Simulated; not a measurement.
# TaF3: trial inputs, part 2 of 2

Aim: change settings of a sound input for TaF3 at random, sound and unsound, see how each run ends, and step back from each failure until it runs.

DFT PBE, scalar-relativistic, plane waves, PAW for the reference; the trials change it, as their inputs show. Earlier steps stand in the parts before.

These settings were drawn at random to show what each does; none of the numbers is a converged property of the crystal.

The input of step 2, to which the differences refer:

```yaml
crystal:
  lattice:
    - [3.9012, 0.0, 0.0]
    - [0.0, 3.9012, 0.0]
    - [0.0, 0.0, 3.9012]
  atoms:
    - { symbol: Ta, position: [0.0, 0.0, 0.0] }
    - { symbol: F, position: [0.5, 0.0, 0.0] }
    - { symbol: F, position: [0.0, 0.5, 0.0] }
    - { symbol: F, position: [0.0, 0.0, 0.5] }
basis:
  ecutwfc: 420
kpoints:
  mp_grid: { grid: [6, 6, 6] }
hamiltonian:
  xc: pbe
scf:
  occupations: { method: gaussian, width: 0.1 }
output:
  forces: true
  stress: true
  eigenvalues: true
```

## (6) Trial 4

input.yaml: that of step 2 with these lines changed.

```diff
@@ -13,3 +13,3 @@
 kpoints:
-  mp_grid: { grid: [6, 6, 6] }
+  mp_grid: { grid: [4, 4, 4], shift: [0.5, 0.5, 0] }
 hamiltonian:
@@ -18,2 +18,5 @@
   occupations: { method: gaussian, width: 0.1 }
+  mixing: { beta: 0.3, globalisation: backtrack }
+  initial_density: { chi_scale: 0, normalization: atom }
+  max_iter: 87
 output:
```

Launch:

```bash
$ dft run input.yaml --threads 1 --pin off --max-ram 1331MiB --backend cpu --events-out ev --progress --plain --runs-dir out
```

Log:

```text
Warning: crystal.symmetry: narrowed to the stabiliser of the k-point mesh — unitary ops 48 → 16; excluded 32 operations that carry a point of the 4×4×4 mesh (shift [0.5, 0.5, 0]) off the mesh (the run samples exactly the mesh kpoints.mp_grid names, as under crystal.symmetry.detect: false, and its converged state has the mesh's symmetry, not the crystal's; ε∞, the Born charges and the force constants of a linear response (`dielectric:` by the response, `phonons.method: dfpt`) are averaged over those of the crystal's operations that the state keeps within a tolerance, where `mesh_tensors`, `unaveraged_element` or `gamma_mean_max_change_ev_ang2` stands beside them; a row that `dielectric.field_direction` solves alone is averaged likewise, with nothing beside; a Γ-centred mesh of equal divisions is mapped onto itself by every operation and keeps the whole group, as does a half-shifted one under kpoints.further_shifts: images)
Warning: RAYON_NUM_THREADS=1 ignored (pool sized by the plan → 1); use --threads N
Engine: dft, x86_64-unknown-linux-gnu
Pseudopotentials: kind: paw
Pseudopotential: Ta, paw, valence charge 13, recommended cutoff 420 eV (normal), Ta.paw
Pseudopotential: F, paw, valence charge 7, recommended cutoff 420 eV (normal), F.paw
Functional definition: PBE
  parameter kappa = 0.804
  parameter beta = 0.06672455060314922
  exchange = pbe_x(kappa = kappa, mu = beta*pi^2/3)
  correlation = pbe_c(beta = beta)
Crystal: 4 atoms, lattice volume = 59.374 Å³
Basis set: ecut = 420 eV, 1189 PW (Γ), exchange–correlation on 54×54×54 points (8 copies of the dense FFT grid, shifted against one another)
Bands: 21, of which v1, the nominal top of the filled ones, is band 17 counted from 1 (16 counted from 0)
Symmetry: 16 space group operations
k-points: 9 of 64
Non-local potential: Ta, projectors of the file, l = 0: 3, l = 1: 2, l = 2: 2, l = 3: 1
Non-local potential: F, projectors of the file, l = 0: 2, l = 1: 2, l = 2: 1
PAW form: soft (Blöchl's): semilocal exchange-correlation on the pseudo side does not see the compensation charge
PAW one-centre angular grid: Ta, 590 points (default); XC on 64 Gauss nodes
PAW one-centre angular grid: F, 110 points (default); XC on 64 Gauss nodes
Initial density: superposition of atomic densities (neutral atoms: chi_scale 0, normalization atom)
Initial wavefunctions: pseudopotential atomic-orbital guess
Functional: x = pbe(κ = 0.804, μ = 0.2195149727645171), c = pbe(β = 0.06672455060314922)
SCF iter   1: F=—  HF=-12359.168737 eV  |F-HF|=—  |Δ(HF+E_count)|=         —  Δρ=1.00e-1  dr2=4.63e0  ethr=3.10e-3  ⟨swp⟩=6.9  Hψ=841  notcnv=0
preconditioner: auto → LDOS  [insulator: Δε(μ)=0.225 eV  Ē_g=12.289 eV  σ=0.100 eV  W_gap=0.88  n_scr=18 (ndim 8)  ℏωp=21.6 eV  f_vac=0.164  D(μ)=1.34/eV (n_scr^D=6)  ε∞_Penn≈4.1  β=0.3 kept]
SCF iter   2: F=-12357.287047 eV  HF=-12358.099109 eV  |F-HF|=8.12e-1  |Δ(HF+E_count)|=    1.07e0  Δρ=4.75e-2  dr2=1.24e0  ethr=3.10e-3  ⟨swp⟩=2.2  Hψ=388  notcnv=0  defer=2  κ⁻¹=1.0e0(r=1)
SCF iter   3: F=-12357.794627 eV  HF=-12357.795027 eV  |F-HF|=4.00e-4  |Δ(HF+E_count)|=   3.04e-1  Δρ=1.82e-2  dr2=1.20e-1  ethr=1.09e-3  ⟨swp⟩=2.2  Hψ=340  notcnv=0  defer=2  κ⁻¹=5.9e-3(r=2)
SCF iter   4: F=-12357.804133 eV  HF=-12357.807506 eV  |F-HF|=3.37e-3  |Δ(HF+E_count)|=   1.25e-2  Δρ=4.37e-3  dr2=1.87e-2  ethr=1.06e-4  ⟨swp⟩=2.4  Hψ=371  notcnv=0  defer=2  κ⁻¹=1.7e-4(r=3)
SCF iter   5: F=-12357.802665 eV  HF=-12357.810788 eV  |F-HF|=8.12e-3  |Δ(HF+E_count)|=   3.28e-3  Δρ=5.05e-3  dr2=1.32e-2  ethr=1.65e-5  ⟨swp⟩=2.0  Hψ=358  notcnv=0  defer=2  κ⁻¹=2.0e-5(r=4)
SCF iter   6: F=-12357.806756 eV  HF=-12357.809085 eV  |F-HF|=2.33e-3  |Δ(HF+E_count)|=   1.70e-3  Δρ=3.21e-3  dr2=5.06e-3  ethr=1.16e-5  ⟨swp⟩=2.3  Hψ=285  notcnv=0  defer=2  κ⁻¹=1.1e-5(r=5)
SCF iter   7: F=-12357.809052 eV  HF=-12357.808937 eV  |F-HF|=1.15e-4  |Δ(HF+E_count)|=   1.48e-4  Δρ=4.56e-4  dr2=3.32e-5  ethr=4.47e-6  ⟨swp⟩=2.0  Hψ=332  notcnv=0  defer=2  κ⁻¹=1.2e-7(r=6)
SCF iter   8: F=-12357.809062 eV  HF=-12357.809047 eV  |F-HF|=1.56e-5  |Δ(HF+E_count)|=   1.10e-4  Δρ=3.43e-4  dr2=5.13e-5  ethr=2.93e-8  ⟨swp⟩=2.2  Hψ=335  notcnv=0  defer=2  κ⁻¹=8.3e-8(r=7)
SCF iter   9: F=-12357.809077 eV  HF=-12357.809078 eV  |F-HF|=7.41e-7  |Δ(HF+E_count)|=   3.08e-5  Δρ=1.16e-4  dr2=8.15e-6  ethr=2.93e-8  ⟨swp⟩=2.1  Hψ=331  notcnv=0  defer=2  κ⁻¹=7.8e-8(r=8)
SCF iter  10: F=-12357.809080 eV  HF=-12357.809080 eV  |F-HF|=3.94e-7  |Δ(HF+E_count)|=   2.41e-6  Δρ=3.72e-5  dr2=1.61e-6  ethr=7.19e-9  ⟨swp⟩=2.0  Hψ=305  notcnv=0  defer=2  κ⁻¹=1.1e-8(r=8)
SCF iter  11: F=-12357.809080 eV  HF=-12357.809080 eV  |F-HF|=2.68e-8  |Δ(HF+E_count)|=   1.12e-7  Δρ=1.76e-5  dr2=3.25e-7  ethr=1.42e-9  ⟨swp⟩=2.1  Hψ=335  notcnv=0  defer=2  κ⁻¹=4.3e-8(r=8)
SCF iter  12: F=-12357.809080 eV  HF=-12357.809080 eV  |F-HF|=1.79e-8  |Δ(HF+E_count)|=   7.19e-8  Δρ=8.68e-6  dr2=9.49e-8  ethr=8.82e-11  ⟨swp⟩=7.3  Hψ=895  notcnv=0
SCF 1 converged in 12 iterations: F = -12357.809080 eV  dr2 = 9.49e-8
SCF converged after 12 iterations
Stability not checked: this state was not tested for a lower state beside it, because the mixer in use, unlike msr1, does not test its closes by its own steps (another_mixer; see scf.mixing.algorithm and scf.lower_state_search)
Free energy (F): -12357.809080 eV
Harris-Foulkes:  -12357.809080 eV  (|F-HF|=1.79e-8)
Internal energy: -12357.798167 eV  (E = F + TS)
E sigma→0 (E₀):  -12357.803623 eV
Entropy (-TS):   -0.010913 eV (-2.728 meV/atom)
Fermi energy:    10.214224 eV
--- Per-component energies (eV) ---
  E_band       = -371.057153
  E_kinetic    = 998.335128
  E_local      = -3352.521108  (includes V_loc(G=0)·N_el)
  E_nonlocal   = 237.552378
  E_hartree    = 1285.534222
  E_xc         = -458.078993
  E_vxc        = -511.145112  (∫ρ·V_xc dr)
  E_paw        = -9001.202602  (= ΣΔE_a)
  E_vpaw       = -314.338636  (= ΣTr[D̂ρ^β])
  E_aug_tail   = 0.005988  (compensation charges beyond the density's cutoff)
  E_ewald      = -2067.423180
  E_smearing   = -0.010913  (= −TS)
  E_closure    = 0.000000  (closes the sum)
  Σ components = -12357.809080   (vs F -12357.809080, Δ=0.00e0)
--- Forces (eV/Å), atoms counted from 1 ---
  atom   1  Ta     0.00000000    -0.00000000     0.00000000
  atom   2  F      0.00000000     0.00000000     0.00000000
  atom   3  F      0.00000000     0.00000000     0.00000000
  atom   4  F     -0.00000000    -0.00000000     0.00000000
  max |Σ_I F_I| component: 2.53e-29 eV/Å
--- Stress (GPa, compression-positive) ---
       23.120823       0.000000       0.000000
        0.000000      23.120823       0.000000
        0.000000       0.000000      29.863735
  P = ⅓ Tr σ = 25.3685 GPa (253.685 kbar)
--- Band table (eV; the first three rows and the last of 9) ---
  k-point 0: bands = ["-59.8920", "-26.8786", "-26.8776", "-26.6557", "-18.7448", "-18.5196", "-18.3728", "-0.3216", "-0.2875", "0.1046", "0.4201", "0.7449", "0.8027", "1.0454", "1.0604", "1.0958", "9.2783", "9.2999", "9.3977", "10.2259", "13.1938"]
  k-point 1: bands = ["-59.8913", "-26.8756", "-26.8746", "-26.8496", "-18.6965", "-18.5164", "-17.8120", "-0.9106", "-0.3007", "-0.2635", "0.1260", "0.3121", "0.4337", "0.8375", "0.9915", "1.1273", "9.4402", "10.0420", "10.0714", "11.0522", "13.5523"]
  k-point 2: bands = ["-59.8906", "-27.0277", "-26.8725", "-26.8715", "-18.6822", "-18.5132", "-17.1853", "-2.2252", "-0.2753", "-0.2144", "-0.1882", "-0.0552", "0.4424", "0.8464", "0.8690", "1.0968", "9.4854", "10.8355", "10.8687", "12.9070", "13.0108"]
  k-point 8: bands = ["-59.8884", "-27.1389", "-27.1381", "-27.0178", "-17.7246", "-17.6931", "-17.1761", "-2.2086", "-2.1538", "-2.1013", "-1.0187", "-0.9889", "-0.9472", "1.3546", "1.6074", "1.6391", "11.5256", "11.7788", "11.8515", "14.1323", "16.0624"]
```

Run time: 0.65 s. Hardware: 1 thread of an x86-64 CPU, shared host; peak memory 0.32 GiB.

The run converges in 12 SCF iterations on 9 irreducible k-points: energy 1.08 meV per atom below the reference, pressure 25.37 GPa, no gap on the mesh. It warns that the mesh lowers the symmetry.

## (7) Trial 5

input.yaml: that of step 2 with these lines changed.

```diff
@@ -16,4 +16,6 @@
   xc: pbe
+  dispersion: vdw-df
 scf:
   occupations: { method: gaussian, width: 0.1 }
+  max_iter: 79
 output:
```

Launch:

```bash
$ dft run input.yaml --threads 1 --pin off --max-ram 1331MiB --backend cpu --events-out ev --progress --plain --runs-dir out
```

Log:

```text
Error: YAML parse error: error: line 17 column 15: hamiltonian.dispersion: `vdw-df` is not `none`, `rvv10`, `d3bj`, `d3bjatm`, `d4` or a map `{method: …, s8: …, a1: …, a2_bohr: …}` (numbers without units, a2 in bohr) or `{method: …, functional: …}`
  --> <input>:17:15
   |
15 | hamiltonian:
16 |   xc: pbe
17 |   dispersion: vdw-df
   |               ^ hamiltonian.dispersion: `vdw-df` is not `none`, `rvv10`, `d3bj`, `d3bjatm`, `d4` or a map `{method: …, s8: …, a1: …, a2_bohr: …}` (numbers without units, a2 in bohr) or `{method: …, functional: …}`
18 | scf:
19 |   occupations: { method: gaussian, width: 0.1 }
   |
```

It took 0.01 s on 1 thread, shared host; peak memory 0.06 GiB.

The program refuses the input.

With the dispersion correction set back no drawn change is left, and the reference run shows that this converges.

## (8) Results

This closing draws on all 2 parts.

| trial | keys drawn | first outcome | set back | last run, energy against the reference (per atom) | its CPU time |
| --- | --- | --- | --- | --- | --- |
| 1 | the band count, the charge, the occupations | converged | none | n/a | 0.72 s |
| 2 | the wavefunction cutoff | converged | none | 483 meV | 0.48 s |
| 3 | the functional | converged | none | n/a | 0.67 s |
| 4 | the k-points, the mixing | converged | none | -1.08 meV | 0.63 s |
| 5 | the dispersion correction | refused | the dispersion correction | n/a | under 0.1 s |

Of the 5 drawn inputs in this table 4 converged at once. Energies (at zero smearing) are compared only where functional, U, dispersion, potentials, charge, fields and number of atoms are the reference's. Settings here are deliberately varied, not converged.
